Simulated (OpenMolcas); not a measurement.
# Tc²⁺ among point charges: CASSCF and CASPT2 levels and susceptibility

Aim: the splitting of the states of Tc²⁺ in the field of 5 point charges, its lowest levels with spin-orbit coupling and its magnetic susceptibility.

The numbers are computed with OpenMolcas 26.06 (state-averaged CASSCF and CASPT2, spin-orbit coupling by RASSI with atomic mean-field integrals), except any that are marked as measured or tabulated.

## (1) The atom as given

| Item | Value |
| --- | --- |
| Species | Tc²⁺ (technetium, Z = 43, 41 electrons) |
| Basis | ANO-RCC-VDZP [6s5p3d1f], 43 functions |
| Scalar Hamiltonian | DKH2, point nucleus |
| Inactive shells | 1s 2s 2p 3s 3p 3d 4s 4p |
| Active space | 5 electrons in 5 orbitals (4d) |
| Some configurations of this space | 4d⁵ |
| Orbitals | optimised for each spin and parity, averaged over all roots |

The outer shells:

4d5
```
4d [↑ ][↑ ][↑ ][↑ ][↑ ]
```

The ion sits among 5 point charges of -0.5 e arranged as a square pyramid (C4v), 1.91 Å from the ion, with the axial distance 1.948 Å.

The work runs as a chain of OpenMolcas steps in one folder; each step below is one input file. Labels, J, g values, rates, χT and fits are worked out afterwards by a script from the matrices that RASSI stores.

## (2) Basis and integrals

a.inp reads:

```
&GATEWAY
Coord
1

Tc 0.0 0.0 0.0
Basis=ANO-RCC-VDZP
Group=NoSym
NoMove
AngMom=0.0 0.0 0.0
AMFI
XField
5 Angstrom 0
1.910000 0.000000 0.000000 -0.500000
0.000000 1.910000 0.000000 -0.500000
-1.910000 0.000000 0.000000 -0.500000
0.000000 -1.910000 0.000000 -0.500000
0.000000 0.000000 1.948200 -0.500000
&SEWARD
```

Started as:

```
> OMP_NUM_THREADS=1 MOLCAS_MEM=1689 MOLCAS_PROJECT=a pymolcas a.inp > a.log
```

Log:

```text
Basis set label: TC.ANO-RCC...6S5P3D1F.

      Electronic valence basis set:
      ------------------
      Associated Effective Charge  43.000000 au
      Associated Actual Charge     43.000000 au
      Nuclear Model: Point charge

      Shell  nPrim  nBasis  Cartesian Spherical Contaminant
         s      21       6        X
         p      18       5        X
         d      13       3                 X
         f       6       1                 X
                  Relativistic Douglas-Kroll-Hess integrals:
                    - DKH order of Hamiltonian: 2
                    - DKH order of Properties : 0
                  Atomic mean-field integrals
```

## (3) CASSCF: sextets, 1 root

a.inp reads:

```
&RASSCF
FileOrb=start.orb
Symmetry=1
Spin=6
nActEl=5 0 0
Inactive=18
Ras2=5
CIRoot=1 1 1
SDav=1
CIMx=300
Iter=120 100
PrWF=0.3
OrbListing=Nothing
MaxOrb=0
>>> COPY $Project.JobIph JOB001
```

Started as:

```
> OMP_NUM_THREADS=1 MOLCAS_MEM=1689 MOLCAS_PROJECT=a pymolcas a.inp > a.log
```

start.orb holds the contracted functions of the basis, ordered by shell, or the orbitals of the step before.

Log (excerpt; [...] marks lines left out):

```text
[...]
      Number of active orbitals                  5
[...]
      Spin quantum number                      2.5
[...]
      Active orbitals                            5
[...]
      Number of CSFs                             1
      Number of root(s) required                 1
[...]
      Convergence after 10 iterations
[...]
      Natural orbitals and occupation numbers for root  1
      sym 1:   1.000000   1.000000   1.000000   1.000000   1.000000
::    RASSCF root number  1 Total energy:  -4283.14697133
```

## (4) Reference wave functions, quartets, 24 roots

a.inp reads:

```
&RASSCF
FileOrb=start.orb
Symmetry=1
Spin=4
nActEl=5 0 0
Inactive=18
Ras2=5
CIRoot=24 24 1
SDav=24
CIMx=300
Iter=120 100
PrWF=0.3
OrbListing=Nothing
MaxOrb=0
>>> COPY $Project.JobIph JOB002
```

Log (excerpt; [...] marks lines left out):

```text
[...]
      Number of active orbitals                  5
[...]
      Spin quantum number                      1.5
[...]
      Active orbitals                            5
[...]
      Number of CSFs                            24
      Number of root(s) required                24
[...]
      Convergence after  8 iterations
[...]
      Natural orbitals and occupation numbers for root  1
      sym 1:   1.859457   1.000000   1.000000   1.000000   0.140543
      Natural orbitals and occupation numbers for root  2
      sym 1:   1.045076   1.740222   0.999155   0.959953   0.255594
      Natural orbitals and occupation numbers for root  3
      sym 1:   1.045076   0.959953   0.999155   1.740222   0.255594
::    RASSCF root number  1 Total energy:  -4283.05129269
::    RASSCF root number  2 Total energy:  -4283.04860204
::    RASSCF root number  3 Total energy:  -4283.04860204
[...]
::    RASSCF root number 21 Total energy:  -4282.96429169
::    RASSCF root number 22 Total energy:  -4282.95338447
::    RASSCF root number 23 Total energy:  -4282.95247069
::    RASSCF root number 24 Total energy:  -4282.95247069
```

## (5) Reference wave functions, doublets, 75 roots

a.inp reads:

```
&RASSCF
FileOrb=start.orb
Symmetry=1
Spin=2
nActEl=5 0 0
Inactive=18
Ras2=5
CIRoot=75 75 1
SDav=75
CIMx=300
Iter=120 100
PrWF=0.3
OrbListing=Nothing
MaxOrb=0
>>> COPY $Project.JobIph JOB003
```

Log (excerpt; [...] marks lines left out):

```text
[...]
      Number of active orbitals                  5
[...]
      Spin quantum number                      0.5
[...]
      Active orbitals                            5
[...]
      Number of CSFs                            75
      Number of root(s) required                75
[...]
      Convergence after  9 iterations
[...]
      Natural orbitals and occupation numbers for root  1
      sym 1:   1.054926   1.767190   0.212752   1.767190   0.197942
      Natural orbitals and occupation numbers for root  2
      sym 1:   1.506724   1.271820   0.204822   1.437733   0.578900
      Natural orbitals and occupation numbers for root  3
      sym 1:   1.271820   1.437733   0.204822   1.506724   0.578900
::    RASSCF root number  1 Total energy:  -4283.00633579
::    RASSCF root number  2 Total energy:  -4283.00341593
::    RASSCF root number  3 Total energy:  -4283.00341593
[...]
::    RASSCF root number 27 Total energy:  -4282.96204718
::    RASSCF root number 28 Total energy:  -4282.96204718
::    RASSCF root number 29 Total energy:  -4282.95897323
::    RASSCF root number 30 Total energy:  -4282.95822386
```

## (6) State interaction with spin-orbit coupling

a.inp reads:

```
&RASSI
NrOfJobIphs=3 1 24 75
1
1 2 3 4 5 6 7 8 9 10 11 12 13 14 15 16 17 18 19 20 21 22 23 24
1 2 3 4 5 6 7 8 9 10 11 12 13 14 15 16 17 18 19 20 21 22 23 24 25 26 27
28 29 30 31 32 33 34 35 36 37 38 39 40 41 42 43 44 45 46 47 48 49 50 51
52 53 54 55 56 57 58 59 60 61 62 63 64 65 66 67 68 69 70 71 72 73 74 75
IphNames
JOB001
JOB002
JOB003
EJob
SpinOrbit
DIPRint=1.0
SOCoupling=1000.0
Subsets=2
Property=9
'ANGMOM' 1 'ANGMOM' 2 'ANGMOM' 3 'MLTPL  1' 1 'MLTPL  1' 2 'MLTPL  1' 3
'AMFI' 1 'AMFI' 2 'AMFI' 3
SOProperty=3
'ANGMOM' 1 'ANGMOM' 2 'ANGMOM' 3
```

Log:

```text
SPIN-FREE ENERGIES:
  (Shifted by EMIN (a.u.) =      -4283.1469713306)

 SF State       Relative EMIN(au)   Rel lowest level(eV)    D:o, cm**(-1)      L_eff

     1             0.0000000000        0.0000000000              0.0000         0.0
     2             0.0956786445        2.6035485510          20999.0352         3.4
     3             0.0983692941        2.6767648562          21589.5646         3.6
     4             0.0983692941        2.6767648562          21589.5646         3.6
     5             0.1062831683        2.8921123435          23326.4592         3.9
     6             0.1075338898        2.9261462091          23600.9608         3.8
     7             0.1075338898        2.9261462091          23600.9608         3.8
     8             0.1079830639        2.9383688594          23699.5431         4.0
     9             0.1092603786        2.9731263637          23979.8813         4.0
    10             0.1100327864        2.9941446508          24149.4052         3.9
    11             0.1215567740        3.3077283292          26678.6282         2.3
    12             0.1215567740        3.3077283292          26678.6282         2.3
    13             0.1309239031        3.5626208957          28734.4754         2.0
    14             0.1326131984        3.6085889623          29105.2328         2.2
    15             0.1379033955        3.7525425608          30266.2969         2.1
    16             0.1380624717        3.7568712422          30301.2101         2.0
    17             0.1386823044        3.7737377513          30437.2476         1.8
    18             0.1386823044        3.7737377513          30437.2476         1.8
    26             0.1406355446        3.8268881237          30865.9343         5.2
    27             0.1435554030        3.9063415190          31506.7692         5.5
    28             0.1435554030        3.9063415190          31506.7692         5.5
    29             0.1470768127        4.0021639577          32279.6292         5.7
    30             0.1481160393        4.0304427554          32507.7131         5.6
    31             0.1486070773        4.0438045800          32615.4835         5.5
    32             0.1503038025        4.0899748230          32987.8716         5.6
    33             0.1503038025        4.0899748230          32987.8716         5.6
    34             0.1525794370        4.1518979932          33487.3157         5.8
    35             0.1532784813        4.1709199581          33640.7382         5.8
    36             0.1532784813        4.1709199581          33640.7382         5.8
    37             0.1538892876        4.1875408447          33774.7947         5.9
    38             0.1556517158        4.2354989582          34161.6029         5.9
    39             0.1632345158        4.4418374592          35825.8352         4.2
    40             0.1644674537        4.4753874065          36096.4338         3.4
    41             0.1644674537        4.4753874065          36096.4338         3.4
    42             0.1697329297        4.6186683080          37252.0722         3.1
    43             0.1720857481        4.6826917581          37768.4561         3.2
    44             0.1743316879        4.7438068946          38261.3829         3.8
    45             0.1743316879        4.7438068946          38261.3829         3.8
    46             0.1761123836        4.7922620919          38652.2005         3.6
    47             0.1771114750        4.8194487538          38871.4757         4.0
Eigenvalues of complex Hamiltonian:
   -----------------------------------
  (Shifted by EMIN (a.u.) =      -4283.1469713306)

 SO State       Relative EMIN(au)   Rel lowest level(eV)    D:o, cm**(-1)     J-value

     1            -0.0006632761        0.0000000000              0.0000         2.5
     2            -0.0006632761        0.0000000000              0.0000         2.5
     3            -0.0006523446        0.0002974626              2.3992         2.1
     4            -0.0006523446        0.0002974626              2.3992         2.1
     5            -0.0006304011        0.0008945768              7.2152         1.2
     6            -0.0006304011        0.0008945768              7.2152         1.2
     7             0.0943806191        2.5862761430          20859.7239         2.8
     8             0.0943806191        2.5862761430          20859.7239         2.8
     9             0.0944403480        2.5879014511          20872.8329         2.2
    10             0.0944403480        2.5879014511          20872.8329         2.2
    11             0.0970745888        2.6595827930          21450.9819         3.0
    12             0.0970745888        2.6595827930          21450.9819         3.0
    13             0.0972127731        2.6633429802          21481.3098         3.0
    14             0.0972127731        2.6633429802          21481.3098         3.0
    15             0.0980336352        2.6856797770          21661.4682         3.0
    16             0.0980336352        2.6856797770          21661.4682         3.0
    17             0.0980734390        2.6867628928          21670.2042         2.6
    18             0.0980734390        2.6867628928          21670.2042         2.6
    19             0.1052125045        2.8810267602          23237.0479         3.3
    20             0.1052125045        2.8810267602          23237.0479         3.3
    21             0.1053075004        2.8836117311          23257.8971         3.4
    22             0.1053075004        2.8836117311          23257.8971         3.4
    23             0.1063205065        2.9111770319          23480.2263         3.4
    24             0.1063205065        2.9111770319          23480.2263         3.4
    25             0.1068182312        2.9247208095          23589.4642         3.9
    26             0.1068182312        2.9247208095          23589.4642         3.9
    27             0.1068552251        2.9257274655          23597.5834         4.1
    28             0.1068552251        2.9257274655          23597.5834         4.1
    29             0.1071828840        2.9346435198          23669.4962         3.6
    30             0.1071828840        2.9346435198          23669.4962         3.6
    31             0.1071958718        2.9349969358          23672.3467         1.8
    32             0.1071958718        2.9349969358          23672.3467         1.8
    33             0.1077587790        2.9503144203          23795.8906         2.2
    34             0.1077587790        2.9503144203          23795.8906         2.2
    35             0.1085455301        2.9717230078          23968.5625         4.3
    36             0.1085455301        2.9717230078          23968.5625         4.3
    37             0.1088115558        2.9789619357          24026.9484         3.8
    38             0.1088115558        2.9789619357          24026.9484         3.8
    39             0.1091013364        2.9868472683          24090.5479         4.4
    40             0.1091013364        2.9868472683          24090.5479         4.4
    41             0.1094941682        2.9975367663          24176.7645         4.1
Weights of the five most important spin-orbit-free states for each spin-orbit state.

 SO State  Total energy (au)           Spin-free states, spin, and weights
 -------------------------------------------------------------------------------------------------------
    1        -0.000663       1 2.5  0.9945   15 1.5  0.0019    2 1.5  0.0015   18 1.5  0.0004   17 1.5  0.0004
    2        -0.000663       1 2.5  0.9945   15 1.5  0.0019    2 1.5  0.0015   17 1.5  0.0004   18 1.5  0.0004
    3        -0.000652       1 2.5  0.9946   15 1.5  0.0013    2 1.5  0.0010   18 1.5  0.0007   17 1.5  0.0007
    4        -0.000652       1 2.5  0.9946   15 1.5  0.0013    2 1.5  0.0010   17 1.5  0.0007   18 1.5  0.0007
    5        -0.000630       1 2.5  0.9949   18 1.5  0.0012   17 1.5  0.0012    3 1.5  0.0006    4 1.5  0.0006
    6        -0.000630       1 2.5  0.9949   17 1.5  0.0012   18 1.5  0.0012    3 1.5  0.0006    4 1.5  0.0006
    7         0.094381       2 1.5  0.7978    3 1.5  0.0889    4 1.5  0.0889   12 1.5  0.0045   11 1.5  0.0045
    8         0.094381       2 1.5  0.7978    3 1.5  0.0889    4 1.5  0.0889   11 1.5  0.0045   12 1.5  0.0045
    9         0.094440       2 1.5  0.9090    4 1.5  0.0325    3 1.5  0.0325   13 1.5  0.0068   40 0.5  0.0032
   10         0.094440       2 1.5  0.9090    4 1.5  0.0325    3 1.5  0.0325   13 1.5  0.0068   40 0.5  0.0032
   11         0.097075       4 1.5  0.4586    3 1.5  0.4586    2 1.5  0.0401   14 1.5  0.0087   26 0.5  0.0083
   12         0.097075       4 1.5  0.4586    3 1.5  0.4586    2 1.5  0.0401   14 1.5  0.0087   26 0.5  0.0083
```

These steps took 44 s in all on 1 thread, shared host.

States without spin-orbit coupling:

```tsv
state	degeneracy	E (cm-1)	free-ion L (%)
sextet	1	0	S (100)
quartet	1	20999	G (72)
quartet	2	21590	G (75)
quartet	1	23326	G (94)
quartet	2	23601	G (93)
quartet	1	23700	G (100)
quartet	1	23980	G (100)
quartet	1	24149	G (99)
quartet	2	26679	D (57)
quartet	1	28734	D (99)
quartet	1	29105	D (89)
quartet	1	30266	P (73)
quartet	1	30301	D (99)
quartet	2	30437	P (57)
doublet	1	30866	I (57)
doublet	2	31507	I (72)
doublet	1	32280	I (81)
doublet	1	32508	I (81)
doublet	1	32615	I (77)
doublet	2	32988	I (82)
doublet	1	33487	I (90)
doublet	2	33641	I (90)
doublet	1	33775	I (94)
doublet	1	34162	I (99)
```

With spin-orbit coupling:

```csv
E (cm-1),Degeneracy,2S+1,g
0.0,2,6,2.00 6.00 6.00
2.4,2,6,0.05 0.05 6.00
7.2,2,6,0.05 0.05 10.00
20860,2,4,2.07 4.70 4.70
20873,2,4,0.43 0.43 5.10
21451,2,4,1.36 2.57 2.57
21481,2,4,3.14 3.14 3.86
21661,2,4,1.47 2.49 2.49
21670,2,4,0.90 2.28 2.28
23237,2,4,0.10 0.10 3.60
23258,2,4,0.52 2.53 2.53
23480,2,4,2.30 2.30 3.11
23589,2,4,0.08 3.72 3.72
23598,2,4,2.11 4.09 4.09
23669,2,4,2.64 2.64 3.11
23672,2,4,0.05 0.05 6.27
23796,2,4,2.76 2.76 3.28
23969,2,4,2.54 5.00 5.00
24027,2,4,0.33 0.33 7.55
24091,2,4,1.74 3.72 3.72
24177,2,4,0.03 0.03 5.94
25950,2,4,2.21 2.21 4.32
26274,2,4,0.28 1.79 1.79
26699,2,4,0.39 0.39 3.29
```

The table of states holds 24 of 76 computed; the rest, higher up, is left out. Principal g values are given for doublets only; a zero marks a field direction without first-order Zeeman splitting.

Powder χT (cm³ K/mol): 3.91 at 2 K, 4.24 at 5 K, 4.34 at 10 K, 4.37 at 20 K, 4.38 at 50 K, 4.38 at 100 K, 4.38 at 150 K, 4.38 at 200 K, 4.38 at 250 K, 4.38 at 300 K.

Orbitals of the lowest block (energies include the constant potential of the surroundings):

```tsv
shell	space	energy (hartree)	mean occupation	⟨r²⟩ (bohr²)
1s	inactive	-777.2274	2.000	0.00155
2s	inactive	-113.6628	2.000	0.0262
2p	inactive	-101.5305	6.000	0.0207
3s	inactive	-20.9455	2.000	0.195
3p	inactive	-16.8440	6.000	0.199
3d	inactive	-10.1891	10.000	0.189
4s	inactive	-3.2046	2.000	1.29
4p	inactive	-1.9770	6.000	1.59
4d	RAS2		5.000	3.13
```

[end of part 1 of 2]
